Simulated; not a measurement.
# NaYC: from a guess to a relaxed structure, part 2 of 2

Where does this trial cell of NaYC go when cell and atoms are let free?

DFT PBE, scalar-relativistic, plane waves, PAW.

## 4. Final relaxation

The end of the coarse run is made exact in the group found at a tolerance of 0.06 Å and reduced to its primitive cell.

File input.yaml:

```yaml
crystal:
  lattice:
    - [3.9567021488, 0.0, 0.0]
    - [0.0, 3.9567021488, 0.0]
    - [0.0, 0.0, 4.5092004916]
  atoms:
    - { symbol: Na, position: [0.0, 0.0, 0.0] }
    - { symbol: "Y", position: [0.5, 0.5, 0.5] }
    - { symbol: C, position: [0.5, 0.5, 0.0] }
basis:
  ecutwfc: 420
kpoints:
  mp_grid: { grid: [12, 12, 10] }
hamiltonian:
  xc: pbe
scf:
  occupations: { method: gaussian, width: 0.1 }
output:
  forces: true
  stress: true
  eigenvalues: true
relax:
  adjacent_minimum: "off"
  f_tol: 0.01
  max_steps: 80
  cell: { stress_tol: 0.05 }
```

The run is started by

```console
$ dft run input.yaml --threads 1 --pin off --max-ram 2048MiB --backend cpu --events-out ev --progress --plain --runs-dir out
```

What it wrote (excerpt; [...] marks lines left out):

```text
Warning: RAYON_NUM_THREADS=1 ignored (pool sized by the plan → 1); use --threads N
[...]
Pseudopotentials: kind: paw
Pseudopotential: Na, paw, valence charge 9, recommended cutoff 420 eV (normal), Na.paw
Pseudopotential: Y, paw, valence charge 11, recommended cutoff 420 eV (normal), Y.paw
Pseudopotential: C, paw, valence charge 4, recommended cutoff 420 eV (normal), C.paw
Functional definition: PBE
[...]
Crystal: 3 atoms, lattice volume = 70.594 Å³
Basis set: ecut = 420 eV, 1359 PW (Γ), exchange–correlation on 54×54×64 points (8 copies of the dense FFT grid, shifted against one another)
Bands: 16, of which v1, the nominal top of the filled ones, is band 12 counted from 1 (11 counted from 0)
Symmetry: 16 space group operations
Space group: P4/mmm (ITA 123), of the structure as read, at distance tolerance 4.1e-5 Å
k-points: 168 of 1440
[...]
--- Stress (GPa, compression-positive) ---
       -0.005283       0.000000       0.000000
        0.000000      -0.005283       0.000000
        0.000000       0.000000      -0.028670
  P = ⅓ Tr σ = -0.0131 GPa (-0.131 kbar)
--- Band table (eV; the first three rows and the last of 168) ---
  k-point 0: bands = ["-45.6336", "-36.6398", "-17.6361", "-17.5229", "-17.5229", "-16.7582", "-16.7582", "-16.5350", "-3.5130", "3.4880", "6.0964", "6.0964", "6.2298", "6.3342", "8.9700", "8.9700"]
[...]
--- Relaxed structure (3 steps of the walk, 3 accepted, 1 SCFs on fresh bases) ---
  F+E_penalty+E_count = -5583.36030593 eV   max|allowed force component| = 1.118e-30 eV/Å   (the final SCF, on the basis selected at the relaxed cell)
  cell:  # Å, volume = 70.9633 Å³
    - [3.9713778862640736, 9.21909791702682e-35, 0.0]
    - [9.21909791702682e-35, 3.9713778862640736, 0.0]
    - [0.0, 0.0, 4.499367089052058]
  atoms:
    - { symbol: Na, position: [6.54705860242159e-35, -2.4274186299394663e-35, 0.0] }
    - { symbol: Y, position: [0.5, 0.5, 0.49999999999999994] }
    - { symbol: C, position: [0.5, 0.5, 0.0] }
```

Wall time 39 s (1 thread of Arm Neoverse V2, shared host); peak memory 0.46 GiB.

Relaxation path:

```csv
step,energy from step 1 (eV/cell),largest force component (eV/Å),pressure (GPa),volume (Å³)
1,0.0000,0.0000,-0.02,70.59
2,-0.0003,0.0000,0.02,70.80
3,-0.0003,0.0000,-0.02,70.96
4,-0.0004,0.0000,-0.01,70.96
```

Step 1 is the start. Step 4 repeats the geometry before it on a plane-wave basis chosen anew for that cell, so its energy need not be comparable with the rows above.

|  | before | after | change |
| --- | --- | --- | --- |
| a (Å) | 3.957 | 3.971 | +0.4 % |
| b (Å) | 3.957 | 3.971 | +0.4 % |
| c (Å) | 4.509 | 4.499 | -0.2 % |
| volume (Å³/atom) | 23.53 | 23.65 | +0.5 % |
| shortest distance (Å) | 2.255 | 2.250 | -0.2 % |
| space group (0.01 Å) | P4/mmm | P4/mmm | same |

Forces and stress were held to the start's 16 operations: a distortion of lower symmetry was not tested.

## 5. A further run, with the input changed

File input.yaml:

```yaml
crystal:
  lattice:
    - [3.9713778863, 0.0, 0.0]
    - [0.0, 3.9713778863, 0.0]
    - [0.0, 0.0, 4.4993670891]
  atoms:
    - { symbol: Na, position: [0.0, 0.0, 0.0] }
    - { symbol: "Y", position: [0.5, 0.5, 0.5] }
    - { symbol: C, position: [0.5, 0.5, 0.0] }
basis:
  ecutwfc: 420
kpoints:
  mp_grid: { grid: [12, 12, 10] }
hamiltonian:
  xc: pbe
scf:
  occupations: { method: gaussian, width: 0.1 }
  convergence: { dr2_threshold: 1.0e-16 }
  max_iter: 75
output:
  forces: true
  eigenvalues: true
  stress: true
```

The run is started by

```console
$ dft run input.yaml --threads 1 --pin off --max-ram 2048MiB --backend cpu --events-out ev --progress --plain --runs-dir out
```

What it wrote (excerpt; [...] marks lines left out):

```text
Warning: RAYON_NUM_THREADS=1 ignored (pool sized by the plan → 1); use --threads N
[...]
[... 5 set-up lines as earlier in the session ...]
[...]
Crystal: 3 atoms, lattice volume = 70.963 Å³
Basis set: ecut = 420 eV, 1375 PW (Γ), exchange–correlation on 54×54×64 points (8 copies of the dense FFT grid, shifted against one another)
Bands: 16, of which v1, the nominal top of the filled ones, is band 12 counted from 1 (11 counted from 0)
[... 2 set-up lines as earlier in the session ...]
k-points: 168 of 1440
[...]
SCF iter  15: F=-5583.360306 eV  HF=-5583.360306 eV  |F-HF|=1.82e-12  |Δ(HF+E_count)|=    0.00e0  Δρ=1.41e-10  dr2=1.20e-17  ethr=1.00e-12  ⟨swp⟩=2.5  Hψ=5689  notcnv=0
[...]
SCF converged after 15 iterations
Free energy (F): -5583.360306 eV
[...]
E sigma→0 (E₀):  -5583.354836 eV
Entropy (-TS):   -0.010939 eV (-3.646 meV/atom)
Fermi energy:    5.600455 eV
[...]
--- Forces (eV/Å), atoms counted from 1 ---
  atom   1  Na    -0.00000000     0.00000000     0.00000000
  atom   2  Y      0.00000000    -0.00000000     0.00000000
  atom   3  C      0.00000000    -0.00000000     0.00000000
[...]
--- Stress (GPa, compression-positive) ---
       -0.005282       0.000000       0.000000
        0.000000      -0.005282       0.000000
        0.000000       0.000000      -0.028672
  P = ⅓ Tr σ = -0.0131 GPa (-0.131 kbar)
--- Band table (eV; the first three rows and the last of 168) ---
  k-point 0: bands = ["-45.6336", "-36.6398", "-17.6361", "-17.5229", "-17.5229", "-16.7582", "-16.7582", "-16.5350", "-3.5130", "3.4880", "6.0964", "6.0964", "6.2298", "6.3342", "8.9700", "8.9700"]
[...]
```

Run time: 13 s. Hardware: 1 thread of Arm Neoverse V2, shared host; peak memory 0.43 GiB.

## 6. A look at that input

This run ends as converged. That alone doesn't make the input a sound one.

Look at the input: scf.convergence.dr2_threshold is 1.0e-16. The risk: threshold needlessly tight. No harm here: the energy lies within 1 meV an atom of the sound run's.

To undo it: delete scf.convergence.dr2_threshold (the default then holds).

| run | ending | energy change | pressure (GPa) | gap (eV) | force (eV/Å) | cycles | time |
| --- | --- | --- | --- | --- | --- | --- | --- |
| step 4 | converged | 0 | 0.0 | 0.00 | 0.00 | - | 39 s |
| altered | converged | 0.0 meV/atom | 0.0 | 0.00 | 0.00 | 15 | 13 s |

With the changed convergence setting the energy agrees within 0.5 meV/atom.

## 7. What came out

The summary covers parts 1 to 2. Changes of volume or cell count from the first structure of part 1.

| quantity | value |
| --- | --- |
| symmetry at the end (tolerance 0.05 Å) | space group P4/mmm (No. 123) |
| conventional cell | a = 3.971 Å, b = 3.971 Å, c = 4.499 Å, α = 90.00°, β = 90.00°, γ = 90.00° |
| volume | 23.65 Å³/atom |
| energy over the elements | +0.89 eV/atom |
| gap on the mesh | none (metal) |

What this shows: The symmetry goes from space group Pmmm (No. 47) to space group P4/mmm (No. 123), and the volume per atom grows by 34.0 % from the first guess. With a positive formation energy it can't be a ground state. No finished test with a distortion of lower symmetry is shown, so the end may be a saddle point.
